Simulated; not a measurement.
# Pa: pressure against volume, part 2 of 2

Aim: scale the cell of Pa up and down at fixed shape and fractional positions, and get the equilibrium volume and bulk modulus with LAPW, PAW and all-electron datasets made for the crystal.

DFT PBE; a database cell (COD). «Crystal datasets» are all-electron PAW datasets made for this crystal. The steps go on from the part before.

### Step 10. Volume × 1.06, PAW

input.yaml

```yaml
crystal:
  lattice:
    - [-2.0086372602, 2.0086372602, 1.653811998]
    - [2.0086372602, -2.0086372602, 1.653811998]
    - [2.0086372602, 2.0086372602, -1.653811998]
  atoms:
    - { symbol: Pa, position: [0.0, 0.0, 0.0] }
kpoints:
  mp_grid: { grid: [13, 13, 12] }
scf:
  occupations: { method: fermi_dirac, width: 0.05 }
hamiltonian:
  xc: pbe
  pseudopotentials: { kind: paw }
output:
  forces: true
  stress: true
  eigenvalues: true
  efg: { contact_densities: true }
```

Standard output, cut to the lines that bear on the results:

```text
Warning: crystal.symmetry: narrowed to the stabiliser of the k-point mesh — unitary ops 16 → 4; excluded 12 operations that carry a point of the 13×13×12 mesh (shift [0, 0, 0]) off the mesh (the run samples exactly the mesh kpoints.mp_grid names, as under crystal.symmetry.detect: false, [...]
band count auto-derived: 16 (N_el = 13.0; filled up to band 7; 11 by the electrons, moments and atoms)
Pa: output.efg is read without spin–orbit coupling, which moves field gradients at and beside such atoms by some per cent and up to a factor of two; PAW files take it under magnetization.noncollinear and magnetization.spin_orbit
[...]
Pseudopotentials: kind: paw
Pseudopotential: Pa, paw, valence charge 13, recommended cutoff 420 eV (normal)
Functional definition: PBE
[...]
Crystal: 1 atoms, lattice volume = 26.690 Å³
Basis set: ecut = 420 eV, 529 PW (Γ), exchange–correlation on 48×48×48 points (8 copies of the dense FFT grid, shifted against one another)
[...]
SCF iter   6: F=-13647.777724 eV  HF=-13647.777724 eV  |F-HF|=6.42e-9  |Δ(HF+E_count)|=   1.67e-7  Δρ=5.60e-6  dr2=8.51e-9  ethr=7.69e-10  ⟨swp⟩=6.6  Hψ=35000  notcnv=0
[...]
SCF converged after 6 iterations
Free energy (F): -13647.777724 eV
[...]
E sigma→0 (E₀):  -13647.766779 eV
Entropy (-TS):   -0.021891 eV (-21.891 meV/atom)
Fermi energy:    18.662052 eV
[...]
--- Forces (eV/Å), atoms counted from 1 ---
  atom   1  Pa     0.00000000    -0.00000000     0.00000000
[...]
--- Stress (GPa, compression-positive) ---
       -5.441600      -0.218623      -0.047474
       -0.218623      -5.441600      -0.047474
       -0.047473      -0.047473      -7.527358
  P = ⅓ Tr σ = -6.1369 GPa (-61.369 kbar)
--- PAW observables at the nuclei: V_zz in 10²¹ V/m², potentials from the cell's mean, atoms counted from 1 ---
  atom   1  Pa V_zz =   +18.056032   η = 0.1876   by run symmetry: allowed
            electrostatic potential = -20821.292021 V   contact ρ = 33738353.460211 e/Å³
--- Band table (eV; the first three rows and the last of 553) ---
  k-point 0: bands = ["-23.2511", "1.7851", "1.7933", "2.2008", "13.9757", "18.3909", "18.3983", "18.5981", "19.2343", "20.3182", "20.3197", "21.1770", "21.2266", "21.3420", "21.7026", "21.7110"]
[...]
```

It took 7 s on 1 thread, shared host.

Read from it: pressure -6.14 GPa; no gap; Vzz Pa 18.1 (10²¹ V/m²).

### Step 11. Volume × 1.06, crystal datasets

Changes to input.yaml since step 10:

```diff
@@ -13,3 +13,3 @@
   xc: pbe
-  pseudopotentials: { kind: paw }
+  pseudopotentials: { kind: all_electron, datasets: crystal }
 output:
```

Standard output, cut to the lines that bear on the results:

```text
Warning: crystal.symmetry: narrowed to the stabiliser of the k-point mesh — unitary ops 16 → 4; excluded 12 operations that carry a point of the 13×13×12 mesh (shift [0, 0, 0]) off the mesh (the run samples exactly the mesh kpoints.mp_grid names, as under crystal.symmetry.detect: false, [...]
band count auto-derived: 18 (N_el = 13.0; filled up to band 7; 11 by the electrons, moments and atoms)
Pa: output.efg is read without spin–orbit coupling, which moves field gradients at and beside such atoms by some per cent and up to a factor of two; PAW files take it under magnetization.noncollinear and magnetization.spin_orbit
[...]
[... 3 set-up lines as earlier in the session ...]
[...]
Crystal: 1 atoms, lattice volume = 26.690 Å³
Basis set: ecut = 300 eV, 333 PW (Γ), exchange–correlation on 40×40×40 points (8 copies of the dense FFT grid, shifted against one another)
[...]
Past the cutoffs: a stress includes 0.0005 GPa for waves and charges beyond them, in addition to the slope of what the spheres take
In the spheres:  the bands' charges fall short by 1.3e-6 e at most (sound up to 1e-3)
Fermi energy:    25.025851 eV
[...]
  The terms above E_closure are by the made datasets' own strengths, without shells solved beside the bands.
--- Forces (eV/Å), atoms counted from 1 ---
  atom   1  Pa     0.00000000    -0.00000000     0.00000000
[...]
--- Stress (GPa, compression-positive) ---
       -5.397321      -0.220285      -0.049331
       -0.220285      -5.397321      -0.049331
       -0.049331      -0.049331      -7.510333
  P = ⅓ Tr σ = -6.1017 GPa (-61.017 kbar)
--- PAW observables at the nuclei: V_zz in 10²¹ V/m², potentials from the cell's mean, atoms counted from 1 ---
  atom   1  Pa V_zz =   +17.315927   η = 0.1989   by run symmetry: allowed
            electrostatic potential = -20821.583815 V   contact ρ = 33707505.709054 e/Å³
--- Band table (eV; the first three rows and the last of 553) ---
  k-point 0: bands = ["-16.8882", "8.1463", "8.1543", "8.5583", "20.3357", "24.7550", "24.7620", "24.9556", "25.6015", "26.6897", "26.6911", "27.5454", "27.5976", "27.6985", "28.0591", "28.0674"]
[...]
```

It took 29 s on 1 thread, shared host.

Read from it: pressure -6.10 GPa; no gap; Vzz Pa 17.3 (10²¹ V/m²).

### Step 12. All volumes together

The rows at scale 1 come from earlier runs of the unscaled cell with the same settings.

| method | volume (Å³/atom) | F above the lowest (meV/atom) | pressure (GPa) | Vzz Pa (10²¹ V/m²) |
| --- | --- | --- | --- | --- |
| LAPW | 23.681 | 15.0 | 4.59 | – |
| LAPW | 24.676 | 0.0 | 0.36 | – |
| LAPW | 25.179 | 1.8 | -1.49 | – |
| LAPW | 25.683 | 9.2 | -3.17 | – |
| LAPW | 26.690 | 38.6 | -6.10 | – |
| PAW | 23.681 | 14.6 | 4.54 | 22.42 |
| PAW | 24.676 | 0.0 | 0.31 | 20.91 |
| PAW | 25.179 | 2.0 | -1.54 | 20.17 |
| PAW | 25.683 | 9.5 | -3.22 | 19.45 |
| PAW | 26.690 | 39.2 | -6.14 | 18.06 |
| crystal datasets | 23.681 | – | 4.59 | 21.83 |
| crystal datasets | 25.179 | – | -1.49 | 19.50 |
| crystal datasets | 26.690 | – | -6.10 | 17.32 |

### Step 13. Results

What follows sums up all 2 parts.

```
                      quantity           value
     equilibrium volume (LAPW)  24.771 Å³/atom
           bulk modulus (LAPW)          94 GPa
its pressure derivative (LAPW)             3.7
      equilibrium volume (PAW)  24.757 Å³/atom
            bulk modulus (PAW)          94 GPa
 its pressure derivative (PAW)             3.7
```

In words: A third-order Birch-Murnaghan fit to the LAPW pressures puts zero pressure at 24.77 Å³/atom, -1.6 % from the given cell, with a bulk modulus of 94 GPa. Shape and positions are held, so a fully relaxed modulus can be lower. PAW's volume lies -0.05 % and its modulus less than 0.1 % from LAPW's. No thermal or zero-point expansion is included. Spin-orbit coupling is left out, though the cell holds Pa; in elements this heavy it can shift bands and gaps by tenths of an eV. The 5f states are treated without spin polarisation or U, which may not suit them. The k mesh doesn't keep the crystal's whole symmetry, which leaves small spurious terms.
